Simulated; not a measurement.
# Ta3H: from a guess to a relaxed structure, part 2 of 2

Where does this trial cell of Ta3H go when cell and atoms are let free?

DFT PBE, scalar-relativistic, plane waves, PAW. Earlier steps stand in the parts before.

### Step 4. Final relaxation

The end of the coarse run is made exact in the group found at a tolerance of 0.06 Å and reduced to its primitive cell.

The input, input.yaml:

```yaml
crystal:
  lattice:
    - [-2.5701248004, 2.5701248004, 2.5701248004]
    - [2.5701248004, -2.5701248004, 2.5701248004]
    - [2.5701248004, 2.5701248004, -2.5701248004]
  atoms:
    - { symbol: Ta, position: [0.5, 0.5, 0.0] }
    - { symbol: Ta, position: [0.5, 0.0, 0.5] }
    - { symbol: Ta, position: [0.0, 0.5, 0.5] }
    - { symbol: H, position: [0.0, 0.0, 0.0] }
basis:
  ecutwfc: 420
kpoints:
  mp_grid: { grid: [12, 12, 12] }
hamiltonian:
  xc: pbe
scf:
  occupations: { method: gaussian, width: 0.1 }
output:
  forces: true
  stress: true
  eigenvalues: true
relax:
  adjacent_minimum: "off"
  f_tol: 0.01
  max_steps: 80
  cell: { stress_tol: 0.05 }
```

On the command line:

```
$ dft run input.yaml --threads 1 --pin off --max-ram 2048MiB --backend cpu --events-out ev --progress --plain --runs-dir out
```

Standard output:

```text
Warning: RAYON_NUM_THREADS=1 ignored (pool sized by the plan → 1); use --threads N
Engine: dft, x86_64-unknown-linux-gnu
Pseudopotentials: kind: paw
Pseudopotential: Ta, paw, valence charge 13, recommended cutoff 420 eV (normal), Ta.paw
Pseudopotential: H, paw, valence charge 1, recommended cutoff 420 eV (normal), H.paw
Functional definition: PBE
  parameter kappa = 0.804
  parameter beta = 0.06672455060314922
  exchange = pbe_x(kappa = kappa, mu = beta*pi^2/3)
  correlation = pbe_c(beta = beta)
Crystal: 4 atoms, lattice volume = 67.908 Å³
Basis set: ecut = 420 eV, 1289 PW (Γ), exchange–correlation on 60×60×60 points (8 copies of the dense FFT grid, shifted against one another)
Bands: 24, of which v1, the nominal top of the filled ones, is band 20 counted from 1 (19 counted from 0)
Symmetry: 48 space group operations
Space group: Im-3m (ITA 229), of the structure as read, at distance tolerance 4.1e-5 Å
k-points: 72 of 1728
Non-local potential: Ta, projectors of the file, l = 0: 3, l = 1: 2, l = 2: 2, l = 3: 1
Non-local potential: H, projectors of the file, l = 0: 2, l = 1: 1
PAW form: soft (Blöchl's): semilocal exchange-correlation on the pseudo side does not see the compensation charge
PAW one-centre angular grid: Ta, 590 points (default); XC on 64 Gauss nodes
PAW one-centre angular grid: H, 110 points (default); XC on 64 Gauss nodes
Initial density: superposition of atomic densities (neutral atoms: chi_scale 0, normalization atom), corrected by the library's trained network
Initial wavefunctions: pseudopotential atomic-orbital guess
Functional: x = pbe(κ = 0.804, μ = 0.2195149727645171), c = pbe(β = 0.06672455060314922)
SCF iter   1: F=—  HF=-29807.730073 eV  |F-HF|=—  |Δ(HF+E_count)|=         —  Δρ=7.55e-3  dr2=3.73e-2  ethr=1.77e-3  ⟨swp⟩=4.3  Hψ=7328  notcnv=0
preconditioner: auto → Kerker (q_TF=auto, 2.498 Å⁻¹)  [metal: Δε(μ)=0.024 eV  Ē_g=4.083 eV  σ=0.100 eV  W_gap=0.14  n_scr=18 (ndim 8)  ℏωp=18.0 eV  f_vac=0.000  D(μ)=2.89/eV (n_scr^D=18)]
SCF iter   2: F=—  HF=-29807.722736 eV  |F-HF|=—  |Δ(HF+E_count)|=   7.34e-3  Δρ=4.32e-3  dr2=1.26e-2  ethr=9.32e-5  ⟨swp⟩=1.0  Hψ=2305  notcnv=0
SCF iter   3: F=—  HF=-29807.719100 eV  |F-HF|=—  |Δ(HF+E_count)|=   3.64e-3  Δρ=4.57e-4  dr2=1.09e-4  ethr=3.14e-5  ⟨swp⟩=2.0  Hψ=2187  notcnv=0
SCF iter   4: F=—  HF=-29807.719097 eV  |F-HF|=—  |Δ(HF+E_count)|=   2.08e-6  Δρ=8.49e-5  dr2=3.35e-6  ethr=2.72e-7  ⟨swp⟩=2.6  Hψ=2984  notcnv=0
SCF iter   5: F=—  HF=-29807.719093 eV  |F-HF|=—  |Δ(HF+E_count)|=   4.13e-6  Δρ=1.78e-5  dr2=1.63e-7  ethr=8.38e-9  ⟨swp⟩=2.3  Hψ=2328  notcnv=0
SCF iter   6: F=-29807.719093 eV  HF=-29807.719093 eV  |F-HF|=1.57e-9  |Δ(HF+E_count)|=   5.37e-8  Δρ=2.97e-6  dr2=3.72e-9  ethr=2.50e-10  ⟨swp⟩=5.6  Hψ=6571  notcnv=0
the search or the solves at the SCF's close seem to have found levels that the self-consistency loop had missed (the run counts 1). By its estimate they hold under 1e-12 electrons; where the run keeps them, the occupations were computed again with them
SCF 1 converged in 6 iterations: F = -29807.719093 eV  dr2 = 3.72e-9
relax step   1: F+E_penalty+E_count = -29807.71909339 eV  Δ(F+E_penalty+E_count) = +0.000e0 eV  max|allowed force component| = 1.070e-29 eV/Å  Δτ_max = 0.0000 Å  P = +0.611 GPa  Ω = 67.908 Å³  (6 SCF iters, dr2 threshold 1.00e-7 eV, accepted)
Crystal: 4 atoms, lattice volume = 68.585 Å³
Basis set: ecut = 420 eV, 1409 PW (Γ), exchange–correlation on 60×60×60 points (8 copies of the dense FFT grid, shifted against one another)
Initial density: handed on by an earlier stage of this run
Initial wavefunctions: those handed on with the density
iter 1 solved again at ethr=1.38e-6 eV; its pass at ethr=3.10e-3 eV (dr2=5.53e-4 eV) is discarded
SCF iter   1: F=—  HF=-29807.718710 eV  |F-HF|=—  |Δ(HF+E_count)|=         —  Δρ=6.16e-4  dr2=5.37e-4  ethr=1.38e-6  ⟨swp⟩=2.0  Hψ=9239  notcnv=0
preconditioner: auto → Kerker (q_TF=auto, 2.494 Å⁻¹)  [metal: Δε(μ)=0.021 eV  Ē_g=4.043 eV  σ=0.100 eV  W_gap=0.12  n_scr=18 (ndim 8)  ℏωp=17.9 eV  f_vac=0.000  D(μ)=2.89/eV (n_scr^D=18)]
SCF iter   2: F=—  HF=-29807.718621 eV  |F-HF|=—  |Δ(HF+E_count)|=   8.95e-5  Δρ=3.69e-4  dr2=1.95e-4  ethr=1.34e-6  ⟨swp⟩=1.3  Hψ=1750  notcnv=0
SCF iter   3: F=—  HF=-29807.718555 eV  |F-HF|=—  |Δ(HF+E_count)|=   6.63e-5  Δρ=7.14e-5  dr2=4.86e-6  ethr=4.87e-7  ⟨swp⟩=2.0  Hψ=2265  notcnv=0
SCF iter   4: F=-29807.718554 eV  HF=-29807.718554 eV  |F-HF|=5.97e-8  |Δ(HF+E_count)|=   5.60e-7  Δρ=1.89e-5  dr2=2.08e-7  ethr=1.00e-9  ⟨swp⟩=4.0  Hψ=7874  notcnv=0
SCF 2 converged in 4 iterations: F = -29807.718554 eV  dr2 = 2.08e-7
relax step   2: F+E_penalty+E_count = -29807.71855407 eV  Δ(F+E_penalty+E_count) = +5.393e-4 eV  max|allowed force component| = 7.885e-30 eV/Å  Δτ_max = 0.0000 Å  P = -0.719 GPa  Ω = 68.585 Å³  energy of the carried Pulay correction = -2.879e-4 eV  (4 SCF iters, dr2 threshold 4.00e-7 eV, rejected (line search))
Crystal: 4 atoms, lattice volume = 68.218 Å³
iter 1 solved again at ethr=4.16e-7 eV; its pass at ethr=3.10e-3 eV (dr2=1.66e-4 eV) is discarded
SCF iter   1: F=—  HF=-29807.719594 eV  |F-HF|=—  |Δ(HF+E_count)|=         —  Δρ=3.46e-4  dr2=1.63e-4  ethr=4.16e-7  ⟨swp⟩=2.0  Hψ=9240  notcnv=0
preconditioner: auto → Kerker (q_TF=auto, 2.496 Å⁻¹)  [metal: Δε(μ)=0.015 eV  Ē_g=4.063 eV  σ=0.100 eV  W_gap=0.08  n_scr=18 (ndim 8)  ℏωp=18.0 eV  f_vac=0.000  D(μ)=2.86/eV (n_scr^D=18)]
SCF iter   2: F=—  HF=-29807.719566 eV  |F-HF|=—  |Δ(HF+E_count)|=   2.77e-5  Δρ=2.06e-4  dr2=5.86e-5  ethr=4.08e-7  ⟨swp⟩=1.3  Hψ=1749  notcnv=0
SCF iter   3: F=—  HF=-29807.719542 eV  |F-HF|=—  |Δ(HF+E_count)|=   2.41e-5  Δρ=3.87e-5  dr2=1.41e-6  ethr=1.46e-7  ⟨swp⟩=2.0  Hψ=2265  notcnv=0
SCF iter   4: F=—  HF=-29807.719544 eV  |F-HF|=—  |Δ(HF+E_count)|=   2.47e-6  Δρ=1.04e-5  dr2=5.96e-8  ethr=3.52e-9  ⟨swp⟩=2.0  Hψ=2275  notcnv=0
SCF iter   5: F=—  HF=-29807.719544 eV  |F-HF|=—  |Δ(HF+E_count)|=  3.86e-10  Δρ=1.34e-6  dr2=1.62e-9  ethr=1.49e-10  ⟨swp⟩=2.0  Hψ=2280  notcnv=0
SCF iter   6: F=—  HF=-29807.719544 eV  |F-HF|=—  |Δ(HF+E_count)|=  1.09e-11  Δρ=2.40e-7  dr2=4.05e-11  ethr=4.05e-12  ⟨swp⟩=2.1  Hψ=2337  notcnv=0
SCF iter   7: F=-29807.719544 eV  HF=-29807.719544 eV  |F-HF|=1.46e-11  |Δ(HF+E_count)|=  1.09e-11  Δρ=5.23e-8  dr2=1.52e-12  ethr=1.00e-12  ⟨swp⟩=4.1  Hψ=5510  notcnv=0
SCF 3 converged in 7 iterations: F = -29807.719544 eV  dr2 = 1.52e-12
relax step   3: F+E_penalty+E_count = -29807.71954424 eV  Δ(F+E_penalty+E_count) = -4.509e-4 eV  max|allowed force component| = 9.230e-30 eV/Å  Δτ_max = 0.0000 Å  P = -0.005 GPa  Ω = 68.218 Å³  energy of the carried Pulay correction = -1.318e-4 eV  (7 SCF iters, accepted)
Initial wavefunctions: pseudopotential atomic-orbital guess (no wavefunctions were taken with the density)
iter 1 solved again at ethr=1.86e-8 eV; its pass at ethr=3.10e-3 eV (dr2=7.42e-6 eV) is discarded
SCF iter   1: F=—  HF=-29807.719547 eV  |F-HF|=—  |Δ(HF+E_count)|=         —  Δρ=2.42e-4  dr2=8.26e-7  ethr=1.86e-8  ⟨swp⟩=3.7  Hψ=12605  notcnv=0
preconditioner: auto → Kerker (q_TF=auto, 2.496 Å⁻¹)  [metal: Δε(μ)=0.014 eV  Ē_g=4.063 eV  σ=0.100 eV  W_gap=0.08  n_scr=18 (ndim 8)  ℏωp=18.0 eV  f_vac=0.000  D(μ)=2.86/eV (n_scr^D=18)]
SCF iter   2: F=—  HF=-29807.719647 eV  |F-HF|=—  |Δ(HF+E_count)|=   9.97e-5  Δρ=1.23e-4  dr2=2.12e-7  ethr=2.06e-9  ⟨swp⟩=1.0  Hψ=1730  notcnv=0
SCF iter   3: F=-29807.719683 eV  HF=-29807.719683 eV  |F-HF|=1.46e-11  |Δ(HF+E_count)|=   3.68e-5  Δρ=3.25e-7  dr2=3.15e-11  ethr=1.00e-12  ⟨swp⟩=5.5  Hψ=8831  notcnv=0
SCF 4 converged in 3 iterations: F = -29807.719683 eV  dr2 = 3.15e-11
relax step   4: F+E_penalty+E_count = -29807.71968334 eV  Δ(F+E_penalty+E_count) = -1.391e-4 eV  max|allowed force component| = 3.796e-30 eV/Å  Δτ_max = 0.0000 Å  P = -0.003 GPa  Ω = 68.218 Å³  stress off target by 2.59e-3 GPa  SCF on the basis re-selected at this cell (its energy is not comparable with the rows above)  (3 SCF iters)
basis re-selected at this cell: Δ(F+E_penalty+E_count) = -1.391e-4 eV, ΔP = +0.002 GPa vs the last step (what re-selecting the basis moved, of the pressure what is left beyond the Pulay correction that the steps carried, after the strain that the cell walked since its last selection, with what the two solves' SCF thresholds leave and, on support functions, any second-order correction that the steps lacked; it is no measure of the basis error at this ecutwfc). This SCF's stress stands 2.59e-3 GPa from its target on what of the cell is left free (relax.cell.stress_tol is 5.00e-2 GPa) and its largest allowed force component is 3.80e-30 eV/Å (relax.f_tol is 1.00e-2 eV/Å): within both
SCF converged after 3 iterations
Free energy (F): -29807.719683 eV
Harris-Foulkes:  -29807.719683 eV  (|F-HF|=1.46e-11)
Internal energy: -29807.705398 eV  (E = F + TS)
E sigma→0 (E₀):  -29807.712541 eV
Entropy (-TS):   -0.014286 eV (-3.571 meV/atom)
Fermi energy:    14.897158 eV
--- Per-component energies (eV) ---
  E_band       = -470.522027
  E_kinetic    = 1108.968743
  E_local      = -2315.919229  (includes V_loc(G=0)·N_el)
  E_nonlocal   = 50.444325
  E_hartree    = 822.938930
  E_xc         = -661.019592
  E_vxc        = -619.441463  (∫ρ·V_xc dr)
  E_paw        = -25191.414881  (= ΣΔE_a)
  E_vpaw       = -340.451450  (= ΣTr[D̂ρ^β])
  E_aug_tail   = -0.000583  (compensation charges beyond the density's cutoff)
  E_ewald      = -3621.703112
  E_smearing   = -0.014286  (= −TS)
  E_closure    = 0.000000  (closes the sum)
  Σ components = -29807.719683   (vs F -29807.719683, Δ=0.00e0)
--- Forces (eV/Å), atoms counted from 1 ---
  atom   1  Ta     0.00000000     0.00000000     0.00000000
  atom   2  Ta     0.00000000    -0.00000000     0.00000000
  atom   3  Ta     0.00000000    -0.00000000    -0.00000000
  atom   4  H      0.00000000    -0.00000000    -0.00000000
  max |Σ_I F_I| component: 1.93e-29 eV/Å
--- Stress (GPa, compression-positive) ---
       -0.002590       0.000000      -0.000000
        0.000000      -0.002590      -0.000000
       -0.000000       0.000000      -0.002590
  P = ⅓ Tr σ = -0.0026 GPa (-0.026 kbar)
--- Band table (eV; the first three rows and the last of 72) ---
  k-point 0: bands = ["-52.9740", "-52.7096", "-52.7096", "-20.2656", "-20.2656", "-20.2656", "-19.5150", "-19.5150", "-19.5150", "-18.3503", "-18.3503", "-18.3503", "6.8183", "10.8683", "10.8683", "10.8683", "11.5178", "11.8694", "11.8694", "18.2240", "18.2240", "18.3345", "18.3345", "18.3345"]
  k-point 1: bands = ["-52.9699", "-52.7136", "-52.7097", "-20.2662", "-20.2376", "-20.2358", "-19.5182", "-19.5144", "-19.5130", "-18.3878", "-18.3855", "-18.3511", "6.9267", "10.9126", "10.9514", "10.9589", "11.5478", "11.9146", "11.9823", "17.6087", "18.0006", "18.0863", "18.1672", "18.2160"]
  k-point 2: bands = ["-52.9582", "-52.7253", "-52.7100", "-20.2681", "-20.1552", "-20.1482", "-19.5270", "-19.5130", "-19.5075", "-18.4964", "-18.4878", "-18.3532", "7.2422", "11.0391", "11.1379", "11.2284", "11.6350", "12.0915", "12.3156", "16.6035", "17.4550", "17.5643", "17.6352", "17.9882"]
  k-point 71: bands = ["-52.8828", "-52.8828", "-52.6270", "-20.3320", "-20.3320", "-20.3320", "-19.4556", "-19.4556", "-19.4556", "-18.3581", "-18.3581", "-18.3581", "9.1241", "10.9893", "10.9893", "12.3160", "12.6787", "12.6787", "12.6787", "15.0640", "15.0640", "15.0640", "17.3450", "17.3450"]
--- Relaxed structure (3 steps of the walk, 2 accepted, 1 SCFs on fresh bases) ---
  F+E_penalty+E_count = -29807.71968334 eV   max|allowed force component| = 3.796e-30 eV/Å   (the final SCF, on the basis selected at the relaxed cell)
  cell:  # Å, volume = 68.2175 Å³
    - [-2.5740205775633833, 2.5740205775633833, 2.5740205775633833]
    - [2.5740205775633833, -2.5740205775633833, 2.5740205775633833]
    - [2.5740205775633833, 2.5740205775633833, -2.5740205775633833]
  atoms:
    - { symbol: Ta, position: [0.5, 0.5, -1.0678981536406744e-35] }
    - { symbol: Ta, position: [0.5, -1.7061821075531266e-35, 0.5] }
    - { symbol: Ta, position: [-3.9279012547980706e-36, 0.5, 0.5] }
    - { symbol: H, position: [5.413212321609688e-48, -2.2788736462120768e-46, -2.7145928675088565e-46] }
```

Run time: 29 s. Hardware: 1 thread of Intel Xeon Platinum 8488C (Sapphire Rapids), shared host; peak memory 0.42 GiB.

Relaxation path:

```
step  E - E(step 1) (eV/cell)  largest force component (eV/Å)  pressure (GPa)  volume (Å³)
   1                   0.0000                          0.0000            0.61        67.91
   2                   0.0005                          0.0000           -0.72        68.59
   3                  -0.0005                          0.0000            0.00        68.22
   4                  -0.0006                          0.0000            0.00        68.22
```

Step 1 is the start. Step 4 repeats the geometry before it on a plane-wave basis chosen anew for that cell, so its energy need not be comparable with the rows above. Step 2 was tried and not accepted.

Lengths and angles in the start's conventional setting:

|  | before | after | change |
| --- | --- | --- | --- |
| a (Å) | 5.140 | 5.148 | +0.2 % |
| b (Å) | 5.140 | 5.148 | +0.2 % |
| c (Å) | 5.140 | 5.148 | +0.2 % |
| volume (Å³/atom) | 16.98 | 17.05 | +0.5 % |
| shortest distance (Å) | 2.570 | 2.574 | +0.2 % |
| space group (0.01 Å) | Im-3m | Im-3m | same |

Forces and stress were held to the start's 48 operations: a distortion of lower symmetry was not tested.

### Step 5. Summary of results

What follows sums up all 2 parts. Changes of volume or cell count from the first structure of part 1.

| quantity | value |
| --- | --- |
| symmetry at the end (tolerance 0.05 Å) | space group Im-3m (No. 229) |
| conventional cell | a = 5.148 Å, b = 5.148 Å, c = 5.148 Å, α = 90.00°, β = 90.00°, γ = 90.00° |
| volume | 17.05 Å³/atom |
| energy over the elements (uncorrected; H, N, O, F and Cl as molecules) | +1.23 eV/atom |
| gap on the mesh | none (metal) |

What this shows: The space group Im-3m (No. 229) is kept, and the volume per atom grows by 28.1 % from the first guess. The formation energy is positive, so the separate elements lie lower. No finished test with a distortion of lower symmetry is shown, so the end may be a saddle point. Spin-orbit coupling is left out for Ta.
